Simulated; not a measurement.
# InP: an energy map of one atom, part 2 of 2

Aim: for InP, map the energy of atom 1 (In) over a plane.

DFT PBE, scalar-relativistic, plane waves, PAW. Earlier steps stand in the parts before.

### Step 7. At p = -0.200, q = -0.100

input.yaml reads:

```yaml
crystal:
  lattice:
    - [0.0, 2.7701604146, 2.7701604146]
    - [2.7701604146, 0.0, 2.7701604146]
    - [2.7701604146, 2.7701604146, 0.0]
  atoms:
    - { symbol: In, position: [-0.0541484887, 0.0180494962, -0.0180494962] }
    - { symbol: P, position: [0.5, 0.5, 0.5] }
basis:
  ecutwfc: 420
kpoints:
  mp_grid: { grid: [18, 18, 18] }
hamiltonian:
  xc: pbe
scf:
  occupations: { method: gaussian, width: 0.15 }
output:
  forces: true
  stress: true
  eigenvalues: true
  write_density: true
  write_potential: true
  elf: true
  volumetric_format: npy
```

Run with:

```sh
$ dft run input.yaml --threads 2 --pin off --max-ram 5120MiB --backend cpu --events-out ev --progress --plain --runs-dir out
```

Log:

```text
Warning: RAYON_NUM_THREADS=2 ignored (pool sized by the plan → 2); use --threads N
Engine: dft, x86_64-unknown-linux-gnu
Pseudopotentials: kind: paw
Pseudopotential: In, paw, valence charge 13, recommended cutoff 420 eV (normal), In.paw
Pseudopotential: P, paw, valence charge 5, recommended cutoff 420 eV (normal), P.paw
Functional definition: PBE
  parameter kappa = 0.804
  parameter beta = 0.06672455060314922
  exchange = pbe_x(kappa = kappa, mu = beta*pi^2/3)
  correlation = pbe_c(beta = beta)
Crystal: 2 atoms, lattice volume = 42.515 Å³
Basis set: ecut = 420 eV, 869 PW (Γ), exchange–correlation on 54×54×54 points (8 copies of the dense FFT grid, shifted against one another)
Bands: 13, of which v1, the nominal top of the filled ones, is band 9 counted from 1 (8 counted from 0)
Symmetry: 2 space group operations
Space group: Cm (ITA 8), of the structure as read, at distance tolerance 3.5e-5 Å
k-points: 1550 of 5832 (time reversal used)
Non-local potential: In, projectors of the file, l = 0: 2, l = 1: 2, l = 2: 2, l = 3: 2
Non-local potential: P, projectors of the file, l = 0: 2, l = 1: 2, l = 2: 2
PAW form: soft (Blöchl's): semilocal exchange-correlation on the pseudo side does not see the compensation charge
PAW one-centre angular grid: In, 590 points (default); XC on 64 Gauss nodes
PAW one-centre angular grid: P, 110 points (default); XC on 64 Gauss nodes
Initial density: superposition of atomic densities (neutral atoms: chi_scale 0, normalization atom), corrected by the library's trained network
Initial wavefunctions: pseudopotential atomic-orbital guess
Functional: x = pbe(κ = 0.804, μ = 0.2195149727645171), c = pbe(β = 0.06672455060314922)
SCF iter   1: F=—  HF=-6353.468515 eV  |F-HF|=—  |Δ(HF+E_count)|=         —  Δρ=2.47e-3  dr2=5.32e-3  ethr=1.77e-3  ⟨swp⟩=5.7  Hψ=124502  notcnv=0
preconditioner: auto → Kerker (q_TF=auto, 2.364 Å⁻¹)  [metal: Δε(μ)=0.003 eV  Ē_g=14.798 eV  σ=0.150 eV  W_gap=0.01  n_scr=14 (ndim 8)  ℏωp=24.2 eV  f_vac=0.000  D(μ)=1.27/eV (n_scr^D=14)]
SCF iter   2: F=—  HF=-6353.466450 eV  |F-HF|=—  |Δ(HF+E_count)|=   2.06e-3  Δρ=1.47e-3  dr2=1.42e-3  ethr=2.95e-5  ⟨swp⟩=2.6  Hψ=47151  notcnv=0
SCF iter   3: F=—  HF=-6353.466179 eV  |F-HF|=—  |Δ(HF+E_count)|=   2.71e-4  Δρ=4.79e-4  dr2=1.16e-4  ethr=7.90e-6  ⟨swp⟩=2.9  Hψ=34251  notcnv=0
SCF iter   4: F=—  HF=-6353.466182 eV  |F-HF|=—  |Δ(HF+E_count)|=   3.13e-6  Δρ=2.49e-4  dr2=1.89e-5  ethr=6.45e-7  ⟨swp⟩=2.2  Hψ=25815  notcnv=0
SCF iter   5: F=—  HF=-6353.466193 eV  |F-HF|=—  |Δ(HF+E_count)|=   1.13e-5  Δρ=7.58e-5  dr2=2.23e-6  ethr=1.05e-7  ⟨swp⟩=2.0  Hψ=35614  notcnv=0
SCF iter   6: F=—  HF=-6353.466194 eV  |F-HF|=—  |Δ(HF+E_count)|=   7.37e-8  Δρ=2.54e-5  dr2=2.68e-7  ethr=1.24e-8  ⟨swp⟩=2.6  Hψ=35638  notcnv=0
SCF iter   7: F=-6353.466194 eV  HF=-6353.466194 eV  |F-HF|=7.30e-9  |Δ(HF+E_count)|=   4.31e-8  Δρ=4.65e-6  dr2=9.37e-9  ethr=5.56e-10  ⟨swp⟩=10.4  Hψ=150337  notcnv=0
SCF 1 converged in 7 iterations: F = -6353.466194 eV  dr2 = 9.37e-9
SCF converged after 7 iterations
Free energy (F): -6353.466194 eV
Harris-Foulkes:  -6353.466194 eV  (|F-HF|=7.30e-9)
Internal energy: -6353.451776 eV  (E = F + TS)
E sigma→0 (E₀):  -6353.458985 eV
Entropy (-TS):   -0.014418 eV (-7.209 meV/atom)
Fermi energy:    9.142576 eV
--- Per-component energies (eV) ---
  E_band       = -14.172441
  E_kinetic    = 312.264897
  E_local      = -1200.243383  (includes V_loc(G=0)·N_el)
  E_nonlocal   = 401.648223
  E_hartree    = 471.709705
  E_xc         = -276.288284
  E_vxc        = -159.506652  (∫ρ·V_xc dr)
  E_paw        = -4724.873687  (= ΣΔE_a)
  E_vpaw       = -311.758621  (= ΣTr[D̂ρ^β])
  E_aug_tail   = 0.000029  (compensation charges beyond the density's cutoff)
  E_ewald      = -1337.669275
  E_smearing   = -0.014418  (= −TS)
  E_closure    = -0.000000  (closes the sum)
  Σ components = -6353.466194   (vs F -6353.466194, Δ=0.00e0)
--- Forces (eV/Å), atoms counted from 1 ---
  atom   1  In     0.00000000     0.51774913     0.17842002
  atom   2  P      0.00000000    -0.51776019    -0.17842588
  max |Σ_I F_I| component: 1.11e-5 eV/Å
--- Stress (GPa, compression-positive) ---
       -0.662665       0.000000       0.000000
        0.000000       4.330670      -0.318084
        0.000000      -0.318084       0.537371
  P = ⅓ Tr σ = 1.4018 GPa (14.018 kbar)
--- Band table (eV; the first three rows and the last of 1550) ---
  k-point 0: bands = ["-5.0841", "-5.0554", "-5.0460", "-5.0454", "-5.0337", "-2.8601", "8.8444", "8.9494", "8.9568", "9.6973", "15.8567", "15.8743", "16.2394"]
  k-point 1: bands = ["-5.0861", "-5.0567", "-5.0448", "-5.0433", "-5.0328", "-2.8209", "8.3027", "8.9157", "8.9603", "10.2144", "15.6775", "15.8734", "16.1475"]
  k-point 2: bands = ["-5.0922", "-5.0616", "-5.0417", "-5.0364", "-5.0295", "-2.7041", "7.4231", "8.9235", "8.9691", "10.9021", "15.2491", "15.6816", "15.9538"]
  k-point 1549: bands = ["-5.3800", "-5.0989", "-5.0244", "-4.9290", "-4.9236", "0.2894", "4.1845", "6.5279", "6.9025", "7.0673", "12.8780", "19.1319", "19.1946"]
```

Run time: 3 min. Hardware: 2 threads of Intel Xeon at 2.50GHz (Skylake/Cascade Lake), shared host; peak memory 1.2 GiB.

Axes a, b and c in the maps are those of this run's conventional cell (a, b, c = 5.540, 5.540, 3.918 Å).

Density in a lattice plane of the grid's cell (edges 5.54 and 3.92 Å, at 0.000 of the third edge), which holds In and P.

Ten even steps from '0' (0.03 e/Å³) to '9' (12.06 e/Å³):
```
532000000000000000000135
210000000000000000000122
000000000000000000000010
000000000000000000000000
000000000000000000000000
000000000000000000000000
000000000000000000000000
000000000000000000000000
000011000000000000000000
001222100000000000000000
124542100000000000000000
368741000000000000000001
799520000000000000000013
885200000000000000000125
```
Columns run along the first of these edges and rows up along the second, over one cell in 24 and 14 even steps from the bottom left corner. Atoms in the plane (fractional): In at (0.05, 0.07), P at (0.50, 0.00).

ELF in the same plane.

Ten even steps from ' ' (0.00) to '@' (0.85):
```
    ::::::==%%@@@@++      --%%@@%%**--::::::..  
::::::::==##@@@@##==::::**%%@@%%**--::::--::....
::::::--++%%@@@@%%####%%@@@@##++--::::::----::--
::::::==**%%@@@@@@@@@@@@%%**==::::::::::::::::::
::::::==**%%@@@@@@@@%%##++--::....::::::::::::::
....::==**########**++==::......::--------::::..
....::--====--------::::....::--==++++++==--::..
..::::::::::::::::::::::::--++##%%%%%%##**==::..
::::::::::::::::::::::--++##%%@@@@@@@@%%**==::::
::::::....::::::::--==##%%@@@@@@@@@@@@%%**==::::
::..      ..--::--++%%@@@@%%####@@@@@@%%++--::::
..        ::::::++%%@@@@**::::==%%@@@@##==::::::
        ..::::++%%@@%%--    ..++@@@@%%++::::::..
      ..::::==%%@@%%--      --%%@@%%++::::::..  
```
Columns run along the first of these edges and rows up along the second, over one cell in 24 and 14 even steps from the bottom left corner. Atoms in the plane (fractional): In at (0.05, 0.07), P at (0.50, 0.00).

Both are smooth fields of the valence electrons: close to the nuclei they are not physical.

Outside the cores ELF peaks at 0.86 on the P–In line, 0.8 Å from P; 0.86 in the shell around P, 0.8 Å from P.

### Step 8. Point p = -0.100, q = 0.000

input.yaml: that of step 7 with these lines changed.

```diff
@@ -6,3 +6,3 @@
   atoms:
-    - { symbol: In, position: [-0.0541484887, 0.0180494962, -0.0180494962] }
+    - { symbol: In, position: [-0.0180494962, 0.0180494962, -0.0180494962] }
     - { symbol: P, position: [0.5, 0.5, 0.5] }
```

Run with:

```sh
$ dft run input.yaml --threads 2 --pin off --max-ram 5120MiB --backend cpu --events-out ev --progress --plain --runs-dir out
```

Log:

```text
Warning: RAYON_NUM_THREADS=2 ignored (pool sized by the plan → 2); use --threads N
[... 9 set-up lines as earlier in the session ...]
Crystal: 2 atoms, lattice volume = 42.515 Å³
Basis set: ecut = 420 eV, 869 PW (Γ), exchange–correlation on 54×54×54 points (8 copies of the dense FFT grid, shifted against one another)
Bands: 13, of which v1, the nominal top of the filled ones, is band 9 counted from 1 (8 counted from 0)
[... 2 set-up lines as earlier in the session ...]
k-points: 480 of 5832 (time reversal used)
[... 8 set-up lines as earlier in the session ...]
SCF iter   1: F=—  HF=-6353.514295 eV  |F-HF|=—  |Δ(HF+E_count)|=         —  Δρ=2.66e-3  dr2=6.33e-3  ethr=1.77e-3  ⟨swp⟩=5.7  Hψ=38269  notcnv=0
preconditioner: auto → Kerker (q_TF=auto, 2.364 Å⁻¹)  [metal: Δε(μ)=0.010 eV  Ē_g=14.776 eV  σ=0.150 eV  W_gap=0.04  n_scr=14 (ndim 8)  ℏωp=24.2 eV  f_vac=0.000  D(μ)=1.22/eV (n_scr^D=14)]
SCF iter   2: F=—  HF=-6353.511980 eV  |F-HF|=—  |Δ(HF+E_count)|=   2.32e-3  Δρ=1.55e-3  dr2=1.67e-3  ethr=3.52e-5  ⟨swp⟩=2.4  Hψ=13548  notcnv=0
SCF iter   3: F=—  HF=-6353.511620 eV  |F-HF|=—  |Δ(HF+E_count)|=   3.59e-4  Δρ=4.82e-4  dr2=1.15e-4  ethr=9.29e-6  ⟨swp⟩=2.7  Hψ=9828  notcnv=0
SCF iter   4: F=—  HF=-6353.511617 eV  |F-HF|=—  |Δ(HF+E_count)|=   2.68e-6  Δρ=2.42e-4  dr2=1.79e-5  ethr=6.41e-7  ⟨swp⟩=2.4  Hψ=8612  notcnv=0
SCF iter   5: F=—  HF=-6353.511629 eV  |F-HF|=—  |Δ(HF+E_count)|=   1.12e-5  Δρ=7.72e-5  dr2=2.25e-6  ethr=9.93e-8  ⟨swp⟩=2.0  Hψ=10770  notcnv=0
SCF iter   6: F=—  HF=-6353.511629 eV  |F-HF|=—  |Δ(HF+E_count)|=   2.99e-8  Δρ=2.38e-5  dr2=2.47e-7  ethr=1.25e-8  ⟨swp⟩=2.3  Hψ=10933  notcnv=0
SCF iter   7: F=-6353.511629 eV  HF=-6353.511629 eV  |F-HF|=2.97e-9  |Δ(HF+E_count)|=   2.50e-8  Δρ=2.97e-6  dr2=4.61e-9  ethr=5.56e-10  ⟨swp⟩=10.7  Hψ=46599  notcnv=0
SCF 1 converged in 7 iterations: F = -6353.511629 eV  dr2 = 4.61e-9
SCF converged after 7 iterations
Free energy (F): -6353.511629 eV
Harris-Foulkes:  -6353.511629 eV  (|F-HF|=2.97e-9)
Internal energy: -6353.497652 eV  (E = F + TS)
E sigma→0 (E₀):  -6353.504640 eV
Entropy (-TS):   -0.013976 eV (-6.988 meV/atom)
Fermi energy:    9.163718 eV
--- Per-component energies (eV) ---
  E_band       = -13.910866
  E_kinetic    = 311.897241
  E_local      = -1196.572866  (includes V_loc(G=0)·N_el)
  E_nonlocal   = 401.575266
  E_hartree    = 470.129363
  E_xc         = -276.157183
  E_vxc        = -159.337133  (∫ρ·V_xc dr)
  E_paw        = -4724.848272  (= ΣΔE_a)
  E_vpaw       = -311.734751  (= ΣTr[D̂ρ^β])
  E_aug_tail   = 0.000029  (compensation charges beyond the density's cutoff)
  E_ewald      = -1339.521229
  E_smearing   = -0.013976  (= −TS)
  E_closure    = 0.000000  (closes the sum)
  Σ components = -6353.511629   (vs F -6353.511629, Δ=0.00e0)
--- Forces (eV/Å), atoms counted from 1 ---
  atom   1  In     0.00000000     0.22199144     0.00000000
  atom   2  P     -0.00000000    -0.22199916     0.00000000
  max |Σ_I F_I| component: 7.72e-6 eV/Å
--- Stress (GPa, compression-positive) ---
       -0.133412       0.000000       0.000000
        0.000000       1.116056       0.000000
        0.000000       0.000000      -0.133412
  P = ⅓ Tr σ = 0.2831 GPa (2.831 kbar)
--- Band table (eV; the first three rows and the last of 480) ---
  k-point 0: bands = ["-5.0500", "-5.0424", "-5.0260", "-5.0260", "-5.0236", "-2.8376", "8.8804", "8.9003", "8.9003", "9.6869", "16.1592", "16.1592", "16.2449"]
  k-point 1: bands = ["-5.0514", "-5.0438", "-5.0256", "-5.0241", "-5.0222", "-2.7991", "8.3076", "8.8929", "8.9060", "10.2161", "15.8906", "16.1356", "16.2258"]
  k-point 2: bands = ["-5.0561", "-5.0485", "-5.0256", "-5.0176", "-5.0163", "-2.6841", "7.4237", "8.9102", "8.9239", "10.9179", "15.3801", "15.8465", "15.9467"]
  k-point 479: bands = ["-5.3624", "-5.0779", "-4.9953", "-4.9127", "-4.9127", "0.3355", "4.1828", "6.7227", "6.8421", "6.8421", "13.0130", "19.0352", "19.0352"]
```

Run time: 55 s. Hardware: 2 threads of Intel Xeon at 2.50GHz (Skylake/Cascade Lake), shared host; peak memory 0.61 GiB.

Axes a, b and c in the maps are those of this run's conventional cell (a, b, c = 3.918, 3.918, 5.540 Å).

Density in a lattice plane of the grid's cell (edges 3.92 and 5.54 Å, at 0.000 of the third edge), which holds In and P.

Values in e/Å³, 12 rows by 8 columns:
```
 7.79  3.27  0.38  0.11  0.07  0.11  0.38  3.26
 1.28  0.65  0.18  0.07  0.05  0.07  0.18  0.65
 0.35  0.25  0.12  0.05  0.03  0.05  0.12  0.25
 0.58  0.43  0.18  0.07  0.04  0.07  0.18  0.43
 0.50  0.65  0.35  0.12  0.07  0.12  0.35  0.65
 0.03  0.52  0.46  0.15  0.09  0.15  0.46  0.52
 0.49  0.65  0.35  0.13  0.07  0.13  0.35  0.65
 0.53  0.40  0.18  0.07  0.05  0.07  0.18  0.40
 0.25  0.19  0.10  0.05  0.03  0.05  0.10  0.19
 0.51  0.32  0.12  0.06  0.04  0.06  0.12  0.32
 4.07  1.77  0.28  0.10  0.07  0.10  0.28  1.77
12.54  5.09  0.50  0.13  0.09  0.13  0.50  5.09
```
Columns run along the first of these edges and rows up along the second, over one cell in 8 and 12 even steps from the bottom left corner. Atoms in the plane (fractional): In at (0.00, 0.98), P at (0.00, 0.50).

ELF in the same plane.

Values, 12 rows by 8 columns:
```
0.02 0.15 0.22 0.15 0.09 0.15 0.22 0.15
0.23 0.24 0.19 0.10 0.05 0.10 0.19 0.24
0.40 0.38 0.23 0.06 0.02 0.06 0.23 0.38
0.84 0.78 0.53 0.14 0.04 0.14 0.53 0.78
0.31 0.68 0.74 0.31 0.09 0.31 0.74 0.68
0.03 0.35 0.80 0.40 0.12 0.40 0.80 0.35
0.30 0.70 0.76 0.32 0.09 0.32 0.76 0.70
0.84 0.78 0.54 0.15 0.05 0.15 0.54 0.78
0.49 0.41 0.20 0.05 0.02 0.05 0.20 0.41
0.23 0.21 0.17 0.08 0.04 0.08 0.17 0.21
0.11 0.22 0.20 0.15 0.09 0.15 0.20 0.22
0.00 0.07 0.24 0.17 0.12 0.17 0.24 0.07
```
Columns run along the first of these edges and rows up along the second, over one cell in 8 and 12 even steps from the bottom left corner. Atoms in the plane (fractional): In at (0.00, 0.98), P at (0.00, 0.50).

Both are smooth fields of the valence electrons: close to the nuclei they are not physical.

Outside the cores ELF peaks at 0.85 in the shell around P, 0.9 Å from P.

### Step 9. p = -0.100, q = -0.100

input.yaml: that of step 8 with these lines changed.

```diff
@@ -6,3 +6,3 @@
   atoms:
-    - { symbol: In, position: [-0.0180494962, 0.0180494962, -0.0180494962] }
+    - { symbol: In, position: [-0.0360989925, 0.0, 0.0] }
     - { symbol: P, position: [0.5, 0.5, 0.5] }
@@ -20,5 +20 @@
   eigenvalues: true
-  write_density: true
-  write_potential: true
-  elf: true
-  volumetric_format: npy
```

Run with:

```sh
$ dft run input.yaml --threads 2 --pin off --max-ram 5120MiB --backend cpu --events-out ev --progress --plain --runs-dir out
```

Log:

```text
[... 32 lines left out ...]
SCF 1 converged in 7 iterations: F = -6353.501446 eV  dr2 = 6.18e-9
SCF converged after 7 iterations
Free energy (F): -6353.501446 eV
Harris-Foulkes:  -6353.501446 eV  (|F-HF|=4.43e-9)
Internal energy: -6353.487309 eV  (E = F + TS)
E sigma→0 (E₀):  -6353.494377 eV
Entropy (-TS):   -0.014137 eV (-7.069 meV/atom)
Fermi energy:    9.157636 eV
--- Per-component energies (eV) ---
  E_band       = -13.972685
  E_kinetic    = 311.988252
  E_local      = -1197.483526  (includes V_loc(G=0)·N_el)
  E_nonlocal   = 401.592900
  E_hartree    = 470.523618
  E_xc         = -276.189472
  E_vxc        = -159.378967  (∫ρ·V_xc dr)
  E_paw        = -4724.855118  (= ΣΔE_a)
  E_vpaw       = -311.741645  (= ΣTr[D̂ρ^β])
  E_aug_tail   = 0.000029  (compensation charges beyond the density's cutoff)
  E_ewald      = -1339.063991
  E_smearing   = -0.014137  (= −TS)
  E_closure    = 0.000000  (closes the sum)
  Σ components = -6353.501446   (vs F -6353.501446, Δ=0.00e0)
--- Forces (eV/Å), atoms counted from 1 ---
  atom   1  In     0.00000000     0.21139847     0.21139847
  atom   2  P      0.00000000    -0.21140616    -0.21140616
  max |Σ_I F_I| component: 7.68e-6 eV/Å
--- Stress (GPa, compression-positive) ---
       -0.269130       0.000000      -0.000000
        0.000000       0.967350      -0.149524
       -0.000000      -0.149524       0.967350
  P = ⅓ Tr σ = 0.5552 GPa (5.552 kbar)
--- Band table (eV; the first three rows and the last of 865) ---
  k-point 0: bands = ["-5.0551", "-5.0479", "-5.0306", "-5.0305", "-5.0258", "-2.8436", "8.8688", "8.9126", "8.9169", "9.6896", "16.0684", "16.0798", "16.2504"]
  k-point 1: bands = ["-5.0568", "-5.0491", "-5.0296", "-5.0284", "-5.0250", "-2.8048", "8.3009", "8.9033", "8.9224", "10.2129", "15.8450", "16.0847", "16.1628"]
  k-point 2: bands = ["-5.0622", "-5.0537", "-5.0279", "-5.0222", "-5.0202", "-2.6891", "7.4185", "8.9185", "8.9368", "10.9098", "15.3507", "15.8422", "15.9147"]
  k-point 864: bands = ["-5.2790", "-5.0535", "-5.0054", "-4.9997", "-4.9184", "0.3221", "4.2132", "5.3332", "5.6595", "11.5451", "13.6744", "15.9030", "15.9971"]
```

It took 81 s on 2 threads of Intel Xeon at 2.50GHz (Skylake/Cascade Lake), shared host; peak memory 0.83 GiB.

### Step 10. The scan collected

Energy above the undisturbed cell in eV/cell; points alike by symmetry are filled in, and a dash was not computed:

```
 p \ q  -0.200  -0.100  0.000  0.100  0.200
-0.200   0.086   0.056  0.048  0.056  0.086
-0.100   0.056   0.021  0.011  0.021  0.056
 0.000   0.048   0.011  0.000  0.011  0.048
 0.100   0.056   0.021  0.011  0.021  0.056
 0.200   0.086   0.056  0.048  0.056  0.086
```

Pressure in GPa:

| p \ q | -0.200 | -0.100 | 0.000 | 0.100 | 0.200 |
| --- | --- | --- | --- | --- | --- |
| -0.200 | 2.2 | 1.4 | 1.1 | 1.4 | 2.2 |
| -0.100 | 1.4 | 0.6 | 0.3 | 0.6 | 1.4 |
| 0.000 | 1.1 | 0.3 | 0.0 | 0.3 | 1.1 |
| 0.100 | 1.4 | 0.6 | 0.3 | 0.6 | 1.4 |
| 0.200 | 2.2 | 1.4 | 1.1 | 1.4 | 2.2 |

### Step 11. Outcome

What follows sums up all 2 parts.

```
                                                                                                            quantity                                       value
                                                                                                       highest point  0.086 eV/cell at (p, q) = (-0.200, -0.200)
                                                                                   lowest point away from the origin            0.011 eV/cell at (-0.100, 0.000)
step 6, run with mp_grid.grid [22, 22, 22], eigensolver.kind davidson, scf.algorithm density_mixing (against step 5)                               -0.2 meV/atom
```

In words: The undisturbed cell is the lowest computed point. Read as harmonic, the points at ±0.100 Å give force constants of 2.14 eV/Å² along p and 2.14 eV/Å² along q, so the site is nearly isotropic in this plane.
